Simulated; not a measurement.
**YRh: how the settings move a relaxation**

Question: which choices in the input matter for YRh?

Computed with an electronic-structure code (reference: DFT, LDA, PAW with the program's default frozen-core files, scalar-relativistic, unless a step's input says otherwise).

**1. The starting structure**

The structure is cubic, space group Pm-3m (No. 221). The conventional cell has a = 3.407 Å, b = 3.407 Å, c = 3.407 Å, α = 90.00°, β = 90.00°, γ = 90.00°. Y (site symmetry m-3m) is surrounded by 8 Rh at 2.95 Å. Rh (site symmetry m-3m) is surrounded by 8 Y at 2.95 Å.

Coordinates:

```
CELL_PARAMETERS angstrom
3.40700 0.00000 0.00000
0.00000 3.40700 0.00000
0.00000 0.00000 3.40700
ATOMIC_POSITIONS crystal
Y 0.50000 0.50000 0.50000
Rh 0.00000 0.00000 0.00000
```

**2. The reference run**

input.yaml reads:

```yaml
crystal:
  lattice:
    - [3.407, 0.0, 0.0]
    - [0.0, 3.407, 0.0]
    - [0.0, 0.0, 3.407]
  atoms:
    - { symbol: "Y", position: [0.5, 0.5, 0.5] }
    - { symbol: Rh, position: [0.0, 0.0, 0.0] }
kpoints:
  mp_grid: { grid: [12, 12, 12] }
scf:
  occupations: { method: fermi_dirac, width: 0.05 }
hamiltonian:
  xc: lda
  pseudopotentials: { kind: paw }
output:
  forces: true
  stress: true
  write_density: true
  write_potential: true
  elf: true
  volumetric_format: npy
relax:
  f_tol: 0.005
  max_steps: 50
  cell: {}
```

Command:

```
> dft run input.yaml --threads 1 --pin off --max-ram 2048MiB --backend cpu --events-out ev --progress --plain --runs-dir out
```

Excerpt of the output:

```text
[...]
Basis set: ecut = 420 eV, 751 PW (Γ)
[...]
k-points: 84 of 1728
[...]
SCF iter   1: F=—  HF=-10025.831107 eV  |F-HF|=—  |Δ(HF+E_count)|=         —  Δρ=1.18e-2  dr2=6.76e-2  ethr=1.77e-3  ⟨swp⟩=5.0  Hψ=6308  notcnv=0
preconditioner: auto → none  [metal: Δε(μ)=0.064 eV  Ē_g=11.440 eV  σ=0.050 eV  W_gap=0.30  n_scr=6 (ndim 8)  ℏωp=25.1 eV  f_vac=0.000  D(μ)=1.34/eV (n_scr^D=6)  sad-step TF]
SCF iter   2: F=—  HF=-10025.826994 eV  |F-HF|=—  |Δ(HF+E_count)|=   4.11e-3  Δρ=6.92e-3  dr2=2.67e-2  ethr=2.42e-4  ⟨swp⟩=1.0  Hψ=2185  notcnv=0
[...]
relax step   1: F+E_penalty+E_count = -10025.82357028 eV  Δ(F+E_penalty+E_count) = +0.000e0 eV  max|allowed force component| = 1.295e-29 eV/Å  Δτ_max = 0.0000 Å  P = -5.861 GPa  Ω = 39.547 Å³  (6 SCF iters, dr2 threshold 1.00e-7 eV, accepted)
[...]
Basis set: ecut = 420 eV, 691 PW (Γ)
[...]
relax step   2: F+E_penalty+E_count = -10025.75314904 eV  Δ(F+E_penalty+E_count) = +7.042e-2 eV  max|allowed force component| = 4.996e-30 eV/Å  Δτ_max = 0.0000 Å  P = +12.679 GPa  Ω = 34.715 Å³  energy of the carried Pulay correction = +7.357e-4 eV  (6 SCF ite
[...]
Basis set: ecut = 420 eV, 739 PW (Γ)
[...]
relax step   3: F+E_penalty+E_count = -10025.85968483 eV  Δ(F+E_penalty+E_count) = -3.611e-2 eV  max|allowed force component| = 3.024e-30 eV/Å  Δτ_max = 0.0000 Å  P = -0.839 GPa  Ω = 37.881 Å³  energy of the carried Pulay correction = +2.433e-4 eV  (8 SCF iter
[...]
relax step   4: F+E_penalty+E_count = -10025.86036178 eV  Δ(F+E_penalty+E_count) = -6.769e-4 eV  max|allowed force component| = 7.363e-30 eV/Å  Δτ_max = 0.0000 Å  P = +0.074 GPa  Ω = 37.616 Å³  energy of the carried Pulay correction = +2.830e-4 eV  (6 SCF iter
[...]
relax step   5: F+E_penalty+E_count = -10025.86036352 eV  Δ(F+E_penalty+E_count) = -1.745e-6 eV  max|allowed force component| = 1.972e-30 eV/Å  Δτ_max = 0.0000 Å  P = +0.001 GPa  Ω = 37.637 Å³  energy of the carried Pulay correction = +2.799e-4 eV  (6 SCF iter
[...]
SCF iter   7: F=-10025.860081 eV  HF=-10025.860081 eV  |F-HF|=1.82e-12  |Δ(HF+E_count)|=  1.82e-12  Δρ=1.14e-9  dr2=4.16e-16  ethr=1.00e-12  ⟨swp⟩=1.0  Hψ=1512  notcnv=0
SCF iter   8: F=-10025.860081 eV  HF=-10025.860081 eV  |F-HF|=0.00e0  |Δ(HF+E_count)|=    0.00e0  Δρ=3.56e-10  dr2=4.41e-17  ethr=1.00e-12  ⟨swp⟩=2.0  Hψ=3989  notcnv=0
[...]
relax step   6: F+E_penalty+E_count = -10025.86008058 eV  Δ(F+E_penalty+E_count) = +2.829e-4 eV  max|allowed force component| = 2.892e-30 eV/Å  Δτ_max = 0.0000 Å  P = +0.003 GPa  Ω = 37.637 Å³  stress off target by 2.53e-3 GPa  SCF on the basis re-selected at 
[...]
SCF converged after 8 iterations
Free energy (F): -10025.860081 eV
[...]
E sigma→0 (E₀):  -10025.854907 eV
[...]
Fermi energy:    16.274891 eV
[...]
  P = ⅓ Tr σ = 0.0025 GPa (0.025 kbar)
[...]
--- Relaxed structure (5 steps of the walk, 4 accepted, 1 SCFs on fresh bases) ---
[...]
```

Wall time 8.4 s (1 thread of Intel Xeon 6975P-C (Granite Rapids), shared host); peak memory 0.41 GiB.

**3. Changing settings: n_extra_bands 32, chi_scale 0.3, lower_state_search light**

input.yaml: that of step 2 with these lines changed.

```diff
@@ -12,2 +12,5 @@
   occupations: { method: fermi_dirac, width: 0.05 }
+  n_extra_bands: 32
+  initial_density: { chi_scale: 0.3 }
+  lower_state_search: light
 hamiltonian:
@@ -18,6 +21,2 @@
   stress: true
-  write_density: true
-  write_potential: true
-  elf: true
-  volumetric_format: npy
 relax:
```

Command:

```
> dft run input.yaml --threads 1 --pin off --max-ram 2048MiB --backend cpu --events-out ev --progress --plain --runs-dir out
```

The log of the run:

```text
scf.n_extra_bands = 32 over 14 filled bands (N_el = 28.0): the run solves 46 bands
Engine: dft
Pseudopotentials: kind: paw
Pseudopotential: Y, paw, valence charge 11, recommended cutoff 420 eV (normal)
Pseudopotential: Rh, paw, valence charge 17, recommended cutoff 420 eV (normal)
Functional definition: SPW92
  exchange = slater_x
  correlation = pw_c
Crystal: 2 atoms, lattice volume = 39.547 Å³
Basis set: ecut = 420 eV, 751 PW (Γ)
Bands: 46, of which v1, the nominal top of the filled ones, is band 14 counted from 1 (13 counted from 0)
Symmetry: 48 space group operations
Space group: Pm-3m (ITA 221), of the structure as read, at distance tolerance 3.4e-5 Å
k-points: 84 of 1728
Non-local potential: Y, projectors of the file, l = 0: 3, l = 1: 2, l = 2: 2, l = 3: 1
Non-local potential: Rh, projectors of the file, l = 0: 3, l = 1: 2, l = 2: 2, l = 3: 1
PAW form: soft (Blöchl's): semilocal exchange-correlation on the pseudo side does not see the compensation charge
PAW frozen core: Y, regenerated for the run's functional, and the local potential with it (the file was generated under x = pbe(κ = 0.804, μ = 0.2195149727645171), c = pbe(β = 0.06672455060314922))
PAW frozen core: Rh, regenerated for the run's functional, and the local potential with it (the file was generated under x = pbe(κ = 0.804, μ = 0.2195149727645171), c = pbe(β = 0.06672455060314922))
PAW one-centre angular grid: Y, 590 points (default); XC on 64 Gauss nodes
PAW one-centre angular grid: Rh, 590 points (default); XC on 64 Gauss nodes
Initial density: superposition of atomic densities (chi_scale 0.3, normalization cell, long waves kept (reshape's long-wave potential 0.00 eV rms))
Initial wavefunctions: pseudopotential atomic-orbital guess
Functional: x = slater, c = lda
SCF iter   1: F=—  HF=-10059.258163 eV  |F-HF|=—  |Δ(HF+E_count)|=         —  Δρ=6.03e-1  dr2=2.91e2  ethr=3.10e-3  ⟨swp⟩=4.4  Hψ=15966  notcnv=0  defer=1267
preconditioner: auto → none  [metal: Δε(μ)=0.034 eV  Ē_g=22.573 eV  σ=0.050 eV  W_gap=0.17  n_scr=6 (ndim 8)  ℏωp=20.5 eV  f_vac=0.000  D(μ)=0.21/eV (n_scr^D=0)  sad-step TF]
SCF iter   2: F=—  HF=-10040.641360 eV  |F-HF|=—  |Δ(HF+E_count)|=    1.86e1  Δρ=4.46e-1  dr2=1.62e2  ethr=3.10e-3  ⟨swp⟩=2.0  Hψ=6044  notcnv=0  defer=2190
SCF iter   3: F=—  HF=-10028.914939 eV  |F-HF|=—  |Δ(HF+E_count)|=    1.17e1  Δρ=1.84e-1  dr2=1.41e1  ethr=3.10e-3  ⟨swp⟩=3.9  Hψ=5383  notcnv=0  defer=2151
SCF iter   4: F=—  HF=-10025.793813 eV  |F-HF|=—  |Δ(HF+E_count)|=    3.12e0  Δρ=4.43e-2  dr2=4.80e-1  ethr=3.10e-3  ⟨swp⟩=2.2  Hψ=6294  notcnv=0  defer=2154
SCF iter   5: F=—  HF=-10026.392026 eV  |F-HF|=—  |Δ(HF+E_count)|=   5.98e-1  Δρ=8.72e-2  dr2=3.39e0  ethr=1.71e-3  ⟨swp⟩=2.2  Hψ=4591  notcnv=0  defer=2150  recentre
SCF iter   6: F=—  HF=-10025.825386 eV  |F-HF|=—  |Δ(HF+E_count)|=   5.67e-1  Δρ=4.75e-3  dr2=8.51e-3  ethr=1.71e-3  ⟨swp⟩=2.3  Hψ=5293  notcnv=0  defer=2139
SCF iter   7: F=—  HF=-10025.824950 eV  |F-HF|=—  |Δ(HF+E_count)|=   4.35e-4  Δρ=3.53e-3  dr2=3.90e-3  ethr=3.04e-5  ⟨swp⟩=1.3  Hψ=2684  notcnv=0  defer=2139
SCF iter   8: F=—  HF=-10025.823632 eV  |F-HF|=—  |Δ(HF+E_count)|=   1.32e-3  Δρ=6.02e-4  dr2=1.86e-4  ethr=1.39e-5  ⟨swp⟩=2.4  Hψ=2442  notcnv=0  defer=2139
SCF iter   9: F=—  HF=-10025.823570 eV  |F-HF|=—  |Δ(HF+E_count)|=   6.17e-5  Δρ=1.16e-4  dr2=8.08e-6  ethr=6.63e-7  ⟨swp⟩=2.4  Hψ=2358  notcnv=0  defer=2139
SCF iter  10: F=—  HF=-10025.823570 eV  |F-HF|=—  |Δ(HF+E_count)|=   1.82e-7  Δρ=1.84e-5  dr2=2.22e-7  ethr=2.89e-8  ⟨swp⟩=2.5  Hψ=2515  notcnv=0  defer=2139
SCF iter  11: F=-10025.823570 eV  HF=-10025.823570 eV  |F-HF|=3.82e-11  |Δ(HF+E_count)|=   6.23e-8  Δρ=5.73e-7  dr2=7.86e-11  ethr=3.57e-10  ⟨swp⟩=3.3  Hψ=6616  notcnv=0
SCF 1 converged in 11 iterations: F = -10025.823570 eV  dr2 = 7.86e-11
relax step   1: F+E_penalty+E_count = -10025.82357028 eV  Δ(F+E_penalty+E_count) = +0.000e0 eV  max|allowed force component| = 1.709e-29 eV/Å  Δτ_max = 0.0000 Å  P = -5.860 GPa  Ω = 39.547 Å³  (11 SCF iters, dr2 threshold 1.00e-7 eV, accepted)
Crystal: 2 atoms, lattice volume = 34.715 Å³
Basis set: ecut = 420 eV, 691 PW (Γ)
Initial density: handed on by an earlier stage of this run
Initial wavefunctions: those handed on with the density
SCF iter   1: F=—  HF=-10025.986502 eV  |F-HF|=—  |Δ(HF+E_count)|=         —  Δρ=5.49e-2  dr2=1.81e0  ethr=3.10e-3  ⟨swp⟩=4.9  Hψ=14213  notcnv=0  defer=601
preconditioner: auto → none  [metal: Δε(μ)=0.030 eV  Ē_g=32.124 eV  σ=0.050 eV  W_gap=0.15  n_scr=6 (ndim 8)  ℏωp=26.7 eV  f_vac=0.000  D(μ)=1.00/eV (n_scr^D=6)]
SCF iter   2: F=—  HF=-10025.805494 eV  |F-HF|=—  |Δ(HF+E_count)|=   1.81e-1  Δρ=2.17e-2  dr2=3.31e-1  ethr=3.10e-3  ⟨swp⟩=1.0  Hψ=4536  notcnv=0  defer=1288
SCF iter   3: F=—  HF=-10025.756102 eV  |F-HF|=—  |Δ(HF+E_count)|=   4.94e-2  Δρ=6.00e-3  dr2=1.89e-2  ethr=1.18e-3  ⟨swp⟩=2.0  Hψ=2206  notcnv=0  defer=1894
SCF iter   4: F=—  HF=-10025.753160 eV  |F-HF|=—  |Δ(HF+E_count)|=   2.94e-3  Δρ=8.89e-4  dr2=2.48e-4  ethr=6.76e-5  ⟨swp⟩=1.1  Hψ=1937  notcnv=0  defer=2127
SCF iter   5: F=—  HF=-10025.753163 eV  |F-HF|=—  |Δ(HF+E_count)|=   2.54e-6  Δρ=1.95e-4  dr2=2.13e-5  ethr=8.87e-7  ⟨swp⟩=2.1  Hψ=2325  notcnv=0  defer=2127
SCF iter   6: F=—  HF=-10025.753160 eV  |F-HF|=—  |Δ(HF+E_count)|=   2.46e-6  Δρ=3.53e-5  dr2=7.27e-7  ethr=7.60e-8  ⟨swp⟩=1.0  Hψ=1736  notcnv=0  defer=2127
SCF iter   7: F=-10025.753160 eV  HF=-10025.753160 eV  |F-HF|=3.44e-9  |Δ(HF+E_count)|=   1.28e-7  Δρ=3.75e-6  dr2=4.74e-9  ethr=7.14e-10  ⟨swp⟩=3.9  Hψ=6828  notcnv=0
SCF 2 converged in 7 iterations: F = -10025.753160 eV  dr2 = 4.74e-9
relax step   2: F+E_penalty+E_count = -10025.75316012 eV  Δ(F+E_penalty+E_count) = +7.041e-2 eV  max|allowed force component| = 1.446e-30 eV/Å  Δτ_max = 0.0000 Å  P = +12.678 GPa  Ω = 34.715 Å³  energy of the carried Pulay correction = +7.356e-4 eV  (7 SCF iters, dr2 threshold 2.00e-7 eV, rejected (line search))
Crystal: 2 atoms, lattice volume = 37.881 Å³
Basis set: ecut = 420 eV, 739 PW (Γ)
iter 1 solved again at ethr=2.89e-3 eV; its pass at ethr=3.10e-3 eV (dr2=8.09e-1 eV) is discarded
SCF iter   1: F=—  HF=-10025.975733 eV  |F-HF|=—  |Δ(HF+E_count)|=         —  Δρ=3.47e-2  dr2=8.10e-1  ethr=2.89e-3  ⟨swp⟩=2.3  Hψ=18018  notcnv=0
preconditioner: auto → none  [metal: Δε(μ)=0.032 eV  Ē_g=30.982 eV  σ=0.050 eV  W_gap=0.16  n_scr=6 (ndim 8)  ℏωp=25.6 eV  f_vac=0.000  D(μ)=1.61/eV (n_scr^D=18)]
SCF iter   2: F=—  HF=-10025.878340 eV  |F-HF|=—  |Δ(HF+E_count)|=   9.74e-2  Δρ=1.15e-2  dr2=1.06e-1  ethr=2.89e-3  ⟨swp⟩=1.5  Hψ=4044  notcnv=0
SCF iter   3: F=—  HF=-10025.860162 eV  |F-HF|=—  |Δ(HF+E_count)|=   1.82e-2  Δρ=2.72e-3  dr2=3.44e-3  ethr=3.79e-4  ⟨swp⟩=1.8  Hψ=5306  notcnv=0  defer=616
SCF iter   4: F=—  HF=-10025.859686 eV  |F-HF|=—  |Δ(HF+E_count)|=   4.76e-4  Δρ=6.11e-4  dr2=4.69e-5  ethr=1.23e-5  ⟨swp⟩=1.0  Hψ=2974  notcnv=0  defer=795
SCF iter   5: F=—  HF=-10025.859684 eV  |F-HF|=—  |Δ(HF+E_count)|=   1.35e-6  Δρ=4.88e-5  dr2=5.42e-7  ethr=1.67e-7  ⟨swp⟩=1.6  Hψ=2962  notcnv=0  defer=795
SCF iter   6: F=—  HF=-10025.859685 eV  |F-HF|=—  |Δ(HF+E_count)|=   4.99e-7  Δρ=6.98e-6  dr2=4.73e-9  ethr=1.93e-9  ⟨swp⟩=2.4  Hψ=3717  notcnv=0  defer=795
SCF iter   7: F=—  HF=-10025.859685 eV  |F-HF|=—  |Δ(HF+E_count)|=  1.71e-10  Δρ=5.33e-7  dr2=4.46e-11  ethr=1.69e-11  ⟨swp⟩=1.6  Hψ=3039  notcnv=0  defer=795
SCF iter   8: F=-10025.859685 eV  HF=-10025.859685 eV  |F-HF|=3.64e-12  |Δ(HF+E_count)|=  2.00e-11  Δρ=6.04e-8  dr2=7.69e-13  ethr=1.00e-12  ⟨swp⟩=4.9  Hψ=8127  notcnv=0
SCF 3 converged in 8 iterations: F = -10025.859685 eV  dr2 = 7.69e-13
relax step   3: F+E_penalty+E_count = -10025.85968489 eV  Δ(F+E_penalty+E_count) = -3.611e-2 eV  max|allowed force component| = 1.052e-29 eV/Å  Δτ_max = 0.0000 Å  P = -0.839 GPa  Ω = 37.881 Å³  energy of the carried Pulay correction = +2.433e-4 eV  (8 SCF iters, accepted)
Crystal: 2 atoms, lattice volume = 37.616 Å³
iter 1 solved again at ethr=1.93e-5 eV; its pass at ethr=3.10e-3 eV (dr2=5.42e-3 eV) is discarded
SCF iter   1: F=—  HF=-10025.861110 eV  |F-HF|=—  |Δ(HF+E_count)|=         —  Δρ=2.85e-3  dr2=5.42e-3  ethr=1.93e-5  ⟨swp⟩=2.2  Hψ=13469  notcnv=0
preconditioner: auto → none  [metal: Δε(μ)=0.022 eV  Ē_g=31.000 eV  σ=0.050 eV  W_gap=0.11  n_scr=6 (ndim 8)  ℏωp=25.7 eV  f_vac=0.000  D(μ)=1.29/eV (n_scr^D=6)]
SCF iter   2: F=—  HF=-10025.860504 eV  |F-HF|=—  |Δ(HF+E_count)|=   6.05e-4  Δρ=1.03e-3  dr2=8.44e-4  ethr=1.93e-5  ⟨swp⟩=1.0  Hψ=3864  notcnv=0
SCF iter   3: F=—  HF=-10025.860368 eV  |F-HF|=—  |Δ(HF+E_count)|=   1.36e-4  Δρ=2.44e-4  dr2=3.06e-5  ethr=3.01e-6  ⟨swp⟩=1.0  Hψ=3864  notcnv=0
SCF iter   4: F=—  HF=-10025.860362 eV  |F-HF|=—  |Δ(HF+E_count)|=   6.44e-6  Δρ=4.75e-5  dr2=3.03e-7  ethr=1.09e-7  ⟨swp⟩=1.0  Hψ=3864  notcnv=0
iter 5 did not close the SCF: its close was put off for the readings that it lacked (scf_convergence_deferred on its scf_iter line)
SCF iter   5: F=-10025.860362 eV  HF=-10025.860362 eV  |F-HF|=6.06e-10  |Δ(HF+E_count)|=   3.47e-9  Δρ=3.16e-6  dr2=2.09e-9  ethr=1.08e-9  ⟨swp⟩=1.0  Hψ=3864  notcnv=0
SCF iter   6: F=-10025.860362 eV  HF=-10025.860362 eV  |F-HF|=9.09e-12  |Δ(HF+E_count)|=  9.04e-10  Δρ=7.81e-7  dr2=5.28e-11  ethr=7.45e-12  ⟨swp⟩=1.0  Hψ=9214  notcnv=0
SCF 4 converged in 6 iterations: F = -10025.860362 eV  dr2 = 5.28e-11
relax step   4: F+E_penalty+E_count = -10025.86036178 eV  Δ(F+E_penalty+E_count) = -6.769e-4 eV  max|allowed force component| = 1.019e-30 eV/Å  Δτ_max = 0.0000 Å  P = +0.074 GPa  Ω = 37.616 Å³  energy of the carried Pulay correction = +2.830e-4 eV  (6 SCF iters, dr2 threshold 2.00e-7 eV, accepted)
Crystal: 2 atoms, lattice volume = 37.637 Å³
iter 1 solved again at ethr=1.17e-7 eV; its pass at ethr=3.10e-3 eV (dr2=3.29e-5 eV) is discarded
SCF iter   1: F=—  HF=-10025.860369 eV  |F-HF|=—  |Δ(HF+E_count)|=         —  Δρ=2.23e-4  dr2=3.33e-5  ethr=1.17e-7  ⟨swp⟩=1.0  Hψ=11172  notcnv=0
preconditioner: auto → none  [metal: Δε(μ)=0.015 eV  Ē_g=30.998 eV  σ=0.050 eV  W_gap=0.08  n_scr=6 (ndim 8)  ℏωp=25.7 eV  f_vac=0.000  D(μ)=1.30/eV (n_scr^D=6)]
SCF iter   2: F=—  HF=-10025.860366 eV  |F-HF|=—  |Δ(HF+E_count)|=   2.89e-6  Δρ=8.02e-5  dr2=5.12e-6  ethr=1.17e-7  ⟨swp⟩=1.0  Hψ=3864  notcnv=0
SCF iter   3: F=—  HF=-10025.860364 eV  |F-HF|=—  |Δ(HF+E_count)|=   2.55e-6  Δρ=1.89e-5  dr2=1.82e-7  ethr=1.83e-8  ⟨swp⟩=1.0  Hψ=3864  notcnv=0
iter 4 did not close the SCF: its close was put off for the readings that it lacked (scf_convergence_deferred on its scf_iter line)
SCF iter   4: F=-10025.860364 eV  HF=-10025.860364 eV  |F-HF|=1.16e-10  |Δ(HF+E_count)|=   2.50e-8  Δρ=3.72e-6  dr2=1.85e-9  ethr=6.50e-10  ⟨swp⟩=1.0  Hψ=3864  notcnv=0
iter 5 did not close the SCF: its close was put off for the readings that it lacked (scf_convergence_deferred on its scf_iter line)
SCF iter   5: F=-10025.860364 eV  HF=-10025.860364 eV  |F-HF|=3.64e-12  |Δ(HF+E_count)|=  4.18e-11  Δρ=2.48e-7  dr2=1.30e-11  ethr=6.60e-12  ⟨swp⟩=1.0  Hψ=3864  notcnv=0
SCF iter   6: F=-10025.860364 eV  HF=-10025.860364 eV  |F-HF|=1.82e-12  |Δ(HF+E_count)|=  3.64e-12  Δρ=5.74e-8  dr2=2.89e-13  ethr=1.00e-12  ⟨swp⟩=1.1  Hψ=8071  notcnv=0
SCF 5 converged in 6 iterations: F = -10025.860364 eV  dr2 = 2.89e-13
relax step   5: F+E_penalty+E_count = -10025.86036352 eV  Δ(F+E_penalty+E_count) = -1.747e-6 eV  max|allowed force component| = 2.630e-30 eV/Å  Δτ_max = 0.0000 Å  P = +0.001 GPa  Ω = 37.637 Å³  energy of the carried Pulay correction = +2.798e-4 eV  (6 SCF iters, dr2 threshold 1.37e-8 eV, accepted)
Initial wavefunctions: pseudopotential atomic-orbital guess (no wavefunctions were taken with the density)
iter 1 solved again at ethr=1.85e-8 eV; its pass at ethr=3.10e-3 eV (dr2=5.19e-6 eV) is discarded
SCF iter   1: F=—  HF=-10025.860082 eV  |F-HF|=—  |Δ(HF+E_count)|=         —  Δρ=6.33e-5  dr2=1.23e-7  ethr=1.85e-8  ⟨swp⟩=4.6  Hψ=27675  notcnv=0
preconditioner: auto → none  [metal: Δε(μ)=0.016 eV  Ē_g=30.999 eV  σ=0.050 eV  W_gap=0.08  n_scr=6 (ndim 8)  ℏωp=25.7 eV  f_vac=0.000  D(μ)=1.30/eV (n_scr^D=6)]
SCF iter   2: F=—  HF=-10025.860081 eV  |F-HF|=—  |Δ(HF+E_count)|=   1.63e-6  Δρ=3.10e-5  dr2=2.85e-8  ethr=4.40e-10  ⟨swp⟩=1.1  Hψ=3894  notcnv=0
SCF iter   3: F=—  HF=-10025.860081 eV  |F-HF|=—  |Δ(HF+E_count)|=   1.19e-8  Δρ=1.00e-6  dr2=2.06e-10  ethr=1.02e-10  ⟨swp⟩=2.0  Hψ=3948  notcnv=0
iter 4 did not close the SCF: its close was put off for the readings that it lacked (scf_convergence_deferred on its scf_iter line)
SCF iter   4: F=-10025.860081 eV  HF=-10025.860081 eV  |F-HF|=1.82e-12  |Δ(HF+E_count)|=  2.55e-11  Δρ=1.96e-7  dr2=2.84e-12  ethr=1.00e-12  ⟨swp⟩=1.9  Hψ=4337  notcnv=0
iter 5 did not close the SCF: its close was put off for the readings that it lacked (scf_convergence_deferred on its scf_iter line)
SCF iter   5: F=-10025.860081 eV  HF=-10025.860081 eV  |F-HF|=1.82e-12  |Δ(HF+E_count)|=    0.00e0  Δρ=4.40e-8  dr2=4.60e-13  ethr=1.00e-12  ⟨swp⟩=1.0  Hψ=3864  notcnv=0
iter 6 did not close the SCF: its close was put off for the readings that it lacked (scf_convergence_deferred on its scf_iter line)
SCF iter   6: F=-10025.860081 eV  HF=-10025.860081 eV  |F-HF|=1.82e-12  |Δ(HF+E_count)|=  3.64e-12  Δρ=2.61e-9  dr2=2.05e-15  ethr=1.00e-12  ⟨swp⟩=1.0  Hψ=3864  notcnv=0
iter 7 did not close the SCF: its close was put off for the readings that it lacked (scf_convergence_deferred on its scf_iter line)
SCF iter   7: F=-10025.860081 eV  HF=-10025.860081 eV  |F-HF|=0.00e0  |Δ(HF+E_count)|=    0.00e0  Δρ=1.43e-9  dr2=5.56e-16  ethr=1.00e-12  ⟨swp⟩=1.0  Hψ=3864  notcnv=0
SCF iter   8: F=-10025.860081 eV  HF=-10025.860081 eV  |F-HF|=0.00e0  |Δ(HF+E_count)|=    0.00e0  Δρ=1.54e-10  dr2=4.87e-18  ethr=1.00e-12  ⟨swp⟩=2.0  Hψ=8924  notcnv=0
SCF 6 converged in 8 iterations: F = -10025.860081 eV  dr2 = 4.87e-18
relax step   6: F+E_penalty+E_count = -10025.86008058 eV  Δ(F+E_penalty+E_count) = +2.829e-4 eV  max|allowed force component| = 6.311e-30 eV/Å  Δτ_max = 0.0000 Å  P = +0.003 GPa  Ω = 37.637 Å³  stress off target by 2.51e-3 GPa  SCF on the basis re-selected at this cell (its energy is not comparable with the rows above)  (8 SCF iters)
basis re-selected at this cell: Δ(F+E_penalty+E_count) = +2.829e-4 eV, ΔP = +0.001 GPa vs the last step (what re-selecting the basis moved, of the pressure what is left beyond the Pulay correction that the steps carried, after the strain that the cell walked since its last selection, with what the two solves' SCF thresholds leave and, on support functions, any second-order correction that the steps lacked; it is no measure of the basis error at this ecutwfc). This SCF's stress stands 2.51e-3 GPa from its target on what of the cell is left free (relax.cell.stress_tol is 5.00e-2 GPa) and its largest allowed force component is 6.31e-30 eV/Å (relax.f_tol is 5.00e-3 eV/Å): within both
SCF converged after 8 iterations
Free energy (F): -10025.860081 eV
Harris-Foulkes:  -10025.860081 eV  (|F-HF|=0.00e0)
Internal energy: -10025.849733 eV  (E = F + TS)
E sigma→0 (E₀):  -10025.854907 eV
Entropy (-TS):   -0.010347 eV (-5.174 meV/atom)
Fermi energy:    16.274888 eV
--- Per-component energies (eV) ---
  E_band       = -221.577271
  E_kinetic    = 885.025752
  E_local      = -2491.685625  (includes V_loc(G=0)·N_el)
  E_nonlocal   = 417.589088
  E_hartree    = 890.221532
  E_xc         = -394.355083
  E_vxc        = -479.353835  (∫ρ·V_xc dr)
  E_paw        = -6189.999214  (= ΣΔE_a)
  E_vpaw       = -333.596495  (= ΣTr[D̂ρ^β])
  E_aug_tail   = 0.000779  (compensation charges beyond the density's cutoff)
  E_ewald      = -3143.599031
  E_core_change = 0.952068  (= ΣΔE_core)
  E_smearing   = -0.010347  (= −TS)
  E_closure    = 0.000000  (closes the sum)
  Σ components = -10025.860081   (vs F -10025.860081, Δ=0.00e0)
--- Forces (eV/Å), atoms counted from 1 ---
  atom   1  Y      0.00000000    -0.00000000     0.00000000
  atom   2  Rh     0.00000000     0.00000000     0.00000000
  max |Σ_I F_I| component: 8.41e-30 eV/Å
--- Stress (GPa, compression-positive) ---
        0.002505      -0.000000       0.000000
       -0.000000       0.002505       0.000000
        0.000000       0.000000       0.002505
  P = ⅓ Tr σ = 0.0025 GPa (0.025 kbar)
--- Relaxed structure (5 steps of the walk, 4 accepted, 1 SCFs on fresh bases) ---
  F+E_penalty+E_count = -10025.86008058 eV   max|allowed force component| = 6.311e-30 eV/Å   (the final SCF, on the basis selected at the relaxed cell)
  cell:  # Å, volume = 37.6365 Å³
    - [3.3512212804537627, -1.8858064038791682e-34, 7.723781547802978e-34]
    - [6.821001886371463e-35, 3.3512212804537627, 0.0]
    - [3.871921659028505e-34, 0.0, 3.3512212804537627]
  atoms:
    - { symbol: Y, position: [0.49999999999999994, 0.49999999999999994, 0.49999999999999994] }
    - { symbol: Rh, position: [2.5706238338802773e-47, 3.213279792350346e-48, -2.142186528233565e-48] }
```

Run time: 13 s. Hardware: 1 thread of Intel Xeon 6975P-C (Granite Rapids), shared host; peak memory 0.45 GiB.

The changed input (band count, start and search for lower states) leaves the energy the same to the digits printed.

**4. Comparison**

| run | ending | energy change | pressure (GPa) | gap (eV) | force (eV/Å) | cycles | time |
| --- | --- | --- | --- | --- | --- | --- | --- |
| reference | converged | 0 | 0.0 | 0.00 | 0.00 | 40 | 8.4 s |
| 1: n_extra_bands 32, chi_scale 0.3, lower_state_search light | converged | 0.0 meV/atom | 0.0 | 0.00 | 0.00 | 46 | 13 s |

Times don't compare one to one where runs were asked for different outputs or read a saved state (see the inputs); cycles may leave out searches for a lower state.

What this shows: The changed input (band count, start and search for lower states) leaves the energy the same to the digits printed.
